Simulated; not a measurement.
# Cd: stress in a strained cell

Cd is deformed so: equal xx and yy strain of +1 %. What stress and forces result, by LAPW, PAW and all-electron datasets made for the crystal?

Method: DFT PBEsol, scalar-relativistic.

## Step 1: The starting structure

It takes space group P6_3/mmc (No. 194, hexagonal). Conventional cell: a = 2.979 Å, b = 2.979 Å, c = 5.618 Å, α = 90.00°, β = 90.00°, γ = 120.00°. Cd (site symmetry -6m2) is surrounded by 12 Cd at 2.98 to 3.29 Å.

Structure file:

```cif
data_structure
_symmetry_space_group_name_H-M 'P6_3/mmc'
_symmetry_Int_Tables_number 194
_cell_length_a 2.9789
_cell_length_b 2.9789
_cell_length_c 5.6177
_cell_angle_alpha 90.000
_cell_angle_beta 90.000
_cell_angle_gamma 120.000
_cell_volume 43.17
loop_
_atom_site_label
_atom_site_type_symbol
_atom_site_symmetry_multiplicity
_atom_site_Wyckoff_symbol
_atom_site_fract_x
_atom_site_fract_y
_atom_site_fract_z
_atom_site_occupancy
Cd1 Cd 2 c 0.33333 0.66667 0.25000 1
```

The file gives the conventional cell by its symmetry; the runs use the cell typed in the input.

Atoms are numbered in the order of the input: Cd1, Cd2.

## Step 2: The deformed structure

Space group P6_3/mmc before, P6_3/mmc after.

## Step 3: LAPW, all electrons

input.yaml

```yaml
crystal:
  lattice:
    - [3.0086612332, 0.0, 0.0]
    - [-1.5043306165, 2.6055770593, 0.0]
    - [0.0, 0.0, 5.61765]
  atoms:
    - { symbol: Cd, position: [0.3333333333, 0.6666666667, 0.25] }
    - { symbol: Cd, position: [0.6666666667, 0.3333333333, 0.75] }
kpoints:
  mp_grid: { grid: [16, 16, 7] }
  band_path:
    path:
      - [0.0, 0.0, 0.0]
      - [0.5, 0.0, 0.0]
      - [0.3333333333, 0.3333333333, 0.0]
      - [0.0, 0.0, 0.0]
      - [0.0, 0.0, 0.5]
      - [0.5, 0.0, 0.5]
      - [0.3333333333, 0.3333333333, 0.5]
      - [0.0, 0.0, 0.5]
      - [0.5, 0.0, 0.5]
    npoints: 5
scf:
  occupations: { method: fermi_dirac, width: 0.05 }
hamiltonian:
  xc: pbesol
  pseudopotentials: { kind: all_electron, lapw: { basis_error: 0.001 } }
output:
  forces: true
  stress: true
  eigenvalues: true
```

The run is started by

```sh
> dft run input.yaml --threads 1 --pin off --max-ram 3072MiB --backend cpu --events-out ev --progress --plain --runs-dir out
```

The log of the run (excerpt; [...] marks lines left out):

```text
LAPW: plane waves up to 7.573 Å⁻¹, error target 1.0e-3 eV per atom; small_component_spin mean_spin; Cd in spheres of 1.504 Å, 20 of its electrons in bands, Dirac shells []
[...]
Pseudopotentials: kind: all_electron
Pseudopotential: Cd, LAPW, valence charge 20, Koelling and Harmon's equation, gaussian nucleus
Functional definition: PBEsol
[...]
Crystal: 2 atoms, lattice volume = 44.038 Å³
Basis set: ecut = 218.4775785414742 eV, 337 PW (Γ), exchange–correlation at level 2
Bands: 24, of which v1, the nominal top of the filled ones, is band 20 counted from 1 (19 counted from 0)
Symmetry: 24 space group operations
Space group: P63/mmc (ITA 194), of the structure as read, at distance tolerance 3.5e-5 Å
k-points: 120 of 1792
[...]
SCF iter   1: F=—  HF=-304330.252875 eV  |F-HF|=—  |Δ(HF+E_count)|=         —  Δρ=1.38e-2  dr2=6.35e-2  ethr=1.58e-4  ⟨swp⟩=3.0  Hψ=19628  notcnv=0
[...]
SCF iter   8: F=-304330.117268 eV  HF=-304330.117268 eV  |F-HF|=1.30e-8  |Δ(HF+E_count)|=   1.37e-7  Δρ=8.18e-6  dr2=3.39e-8  ethr=1.92e-9  ⟨swp⟩=2.0  Hψ=8305  notcnv=0
[...]
NSCF: frozen V_eff on 41 k-points
SCF converged after 8 iterations
Free energy (F): -304330.117268 eV
[...]
E sigma→0 (E₀):  -304330.114796 eV
Entropy (-TS):   -0.004945 eV (-2.472 meV/atom)
Fermi energy:    15.289407 eV
[...]
--- Forces (eV/Å), atoms counted from 1 ---
  atom   1  Cd     0.00000000     0.00000000     0.00000000
  atom   2  Cd    -0.00000000    -0.00000000     0.00000000
[...]
--- Stress (GPa, compression-positive) ---
       -2.857100       0.000000       0.000000
        0.000000      -2.857100       0.000000
        0.000000       0.000000      -2.300252
  P = ⅓ Tr σ = -2.6715 GPa (-26.715 kbar)
--- Band table (eV; the first three rows and the last of 120) ---
  k-point 0: bands = ["-87.6415", "-87.6404", "-48.7326", "-48.7140", "-48.6976", "-48.6976", "-48.6956", "-48.6956", "5.5290", "5.8013", "6.1338", "6.1338", "6.1856", "6.1856", "6.5066", "6.6235", "6.6235", "6.8800", "6.8800", "12.3205", "12.3249", "25.7202", "28.8517", "29.5523"]
[...]
```

It took 30 s on 1 thread of Arm Neoverse V2, shared host; peak memory 0.43 GiB.

Read from it: pressure -2.67 GPa; no gap.

## Step 4: PAW on the default files

input.yaml

```yaml
crystal:
  lattice:
    - [3.0086612332, 0.0, 0.0]
    - [-1.5043306165, 2.6055770593, 0.0]
    - [0.0, 0.0, 5.61765]
  atoms:
    - { symbol: Cd, position: [0.3333333333, 0.6666666667, 0.25] }
    - { symbol: Cd, position: [0.6666666667, 0.3333333333, 0.75] }
kpoints:
  mp_grid: { grid: [16, 16, 7] }
scf:
  occupations: { method: fermi_dirac, width: 0.05 }
hamiltonian:
  xc: pbesol
  pseudopotentials: { kind: paw }
output:
  forces: true
  stress: true
  eigenvalues: true
  efg: { contact_densities: true }
```

The run is started by

```sh
> dft run input.yaml --threads 1 --pin off --max-ram 3072MiB --backend cpu --events-out ev --progress --plain --runs-dir out
```

The log of the run (excerpt; [...] marks lines left out):

```text
Cd: output.efg is read without spin–orbit coupling, which moves field gradients at and beside such atoms by some per cent and up to a factor of two; PAW files take it under magnetization.noncollinear and magnetization.spin_orbit
[...]
Pseudopotentials: kind: paw
Pseudopotential: Cd, paw, valence charge 20, recommended cutoff 420 eV (normal)
Functional definition: PBEsol
[...]
Crystal: 2 atoms, lattice volume = 44.038 Å³
Basis set: ecut = 420 eV, 835 PW (Γ), exchange–correlation on 48×48×80 points (8 copies of the dense FFT grid, shifted against one another)
Bands: 24, of which v1, the nominal top of the filled ones, is band 20 counted from 1 (19 counted from 0)
Symmetry: 24 space group operations
Space group: P63/mmc (ITA 194), of the structure as read, at distance tolerance 3.5e-5 Å
k-points: 120 of 1792
[...]
Free energy (F): -16368.108055 eV
[...]
E sigma→0 (E₀):  -16368.105581 eV
Entropy (-TS):   -0.004949 eV (-2.474 meV/atom)
Fermi energy:    14.173258 eV
[...]
--- Forces (eV/Å), atoms counted from 1 ---
  atom   1  Cd    -0.00000000     0.00000000     0.00000000
  atom   2  Cd     0.00000000    -0.00000000     0.00000000
[...]
--- Stress (GPa, compression-positive) ---
       -2.850142      -0.000000       0.000000
        0.000000      -2.850142       0.000000
        0.000000       0.000000      -2.297911
  P = ⅓ Tr σ = -2.6661 GPa (-26.661 kbar)
--- PAW observables at the nuclei: V_zz in 10²¹ V/m², potentials from the cell's mean, atoms counted from 1 ---
  atom   1  Cd V_zz =    +6.578781   η = 0.0000   by run symmetry: allowed
            electrostatic potential = -7709.757243 V   contact ρ = 1034417.127896 e/Å³
  atom   2  Cd V_zz =    +6.578781   η = 0.0000   by run symmetry: allowed
            electrostatic potential = -7709.757243 V   contact ρ = 1034417.127896 e/Å³
--- Band table (eV; the first three rows and the last of 120) ---
[... band rows left out ...]
[...]
```

It took 7.4 s on 1 thread of Arm Neoverse V2, shared host; peak memory 0.4 GiB.

In short: pressure -2.67 GPa; no gap; Vzz Cd1 6.58 (η = 0.00) (10²¹ V/m²).

## Step 5: All-electron PAW on datasets made for the crystal

input.yaml: that of step 4 with these lines changed.

```diff
@@ -14,3 +14,3 @@
   xc: pbesol
-  pseudopotentials: { kind: paw }
+  pseudopotentials: { kind: all_electron, datasets: crystal }
 output:
```

The run is started by

```sh
> dft run input.yaml --threads 1 --pin off --max-ram 3072MiB --backend cpu --events-out ev --progress --plain --runs-dir out
```

The log of the run (excerpt; [...] marks lines left out):

```text
[...]
band count auto-derived: 17 (N_el = 24.0; filled up to band 12; 16 by the electrons, moments and atoms)
Cd: output.efg is read without spin–orbit coupling, which moves field gradients at and beside such atoms by some per cent and up to a factor of two; PAW files take it under magnetization.noncollinear and magnetization.spin_orbit
[...]
Pseudopotentials: kind: all_electron
Pseudopotential: Cd, paw, valence charge 12, recommended cutoff 260 eV (normal), Koelling and Harmon's equation, gaussian nucleus
Functional definition: PBEsol
[...]
Crystal: 2 atoms, lattice volume = 44.038 Å³
Basis set: ecut = 260 eV, 399 PW (Γ), exchange–correlation on 32×32×60 points (8 copies of the dense FFT grid, shifted against one another)
Bands: 17, of which v1, the nominal top of the filled ones, is band 12 counted from 1 (11 counted from 0)
Symmetry: 24 space group operations
[...]
--- Forces (eV/Å), atoms counted from 1 ---
  atom   1  Cd    -0.00000000     0.00000000     0.00000000
  atom   2  Cd     0.00000000    -0.00000000     0.00000000
[...]
--- Stress (GPa, compression-positive) ---
       -2.857662       0.000000       0.000000
       -0.000000      -2.857662       0.000000
        0.000000       0.000000      -2.302624
  P = ⅓ Tr σ = -2.6726 GPa (-26.726 kbar)
--- PAW observables at the nuclei: V_zz in 10²¹ V/m², potentials from the cell's mean, atoms counted from 1 ---
  atom   1  Cd V_zz =    +6.734881   η = 0.0000   by run symmetry: allowed
            electrostatic potential = -7707.824165 V   contact ρ = 1034387.271610 e/Å³
  atom   2  Cd V_zz =    +6.734881   η = 0.0000   by run symmetry: allowed
            electrostatic potential = -7707.824165 V   contact ρ = 1034387.271610 e/Å³
--- Band table (eV; the first three rows and the last of 120) ---
  k-point 0: bands = ["5.5292", "5.8015", "6.1339", "6.1339", "6.1858", "6.1858", "6.5066", "6.6237", "6.6237", "6.8802", "6.8802", "12.3205", "12.3249", "25.7202", "28.8515"]
[...]
```

It took 12 s on 1 thread of Arm Neoverse V2, shared host; peak memory 0.44 GiB.

This run gives: pressure -2.67 GPa; no gap; Vzz Cd1 6.73 (η = 0.00) (10²¹ V/m²).

## Step 6: Side by side

Stress (GPa, compression positive):

```tsv
method	xx	yy	zz	yz	xz	xy
LAPW	-2.86	-2.86	-2.30	0.00	0.00	0.00
PAW	-2.85	-2.85	-2.30	0.00	0.00	0.00
crystal datasets	-2.86	-2.86	-2.30	0.00	0.00	0.00
```

```
          method  pressure (GPa)  Vzz Cd1 (10²¹ V/m²)  SCF cycles, all passes
            LAPW           -2.67                    –                       8
             PAW           -2.67                 6.58                       6
crystal datasets           -2.67                 6.73                       8
```

## Step 7: Results

| quantity | value |
| --- | --- |
| pressure | LAPW -2.67, PAW -2.67, crystal datasets -2.67 GPa |
| largest shear or deviatoric stress (LAPW) | 0.37 GPa |

What this shows: The largest part of the stress beyond the pressure is 0.37 GPa in size, in the zz component; the atoms are carried along and not relaxed. No run of the undeformed cell stands beside it, so the pressure holds what the given cell had before the change. PAW: stress within 0.01 GPa of LAPW. Crystal datasets: stress within 0.01 GPa of LAPW.
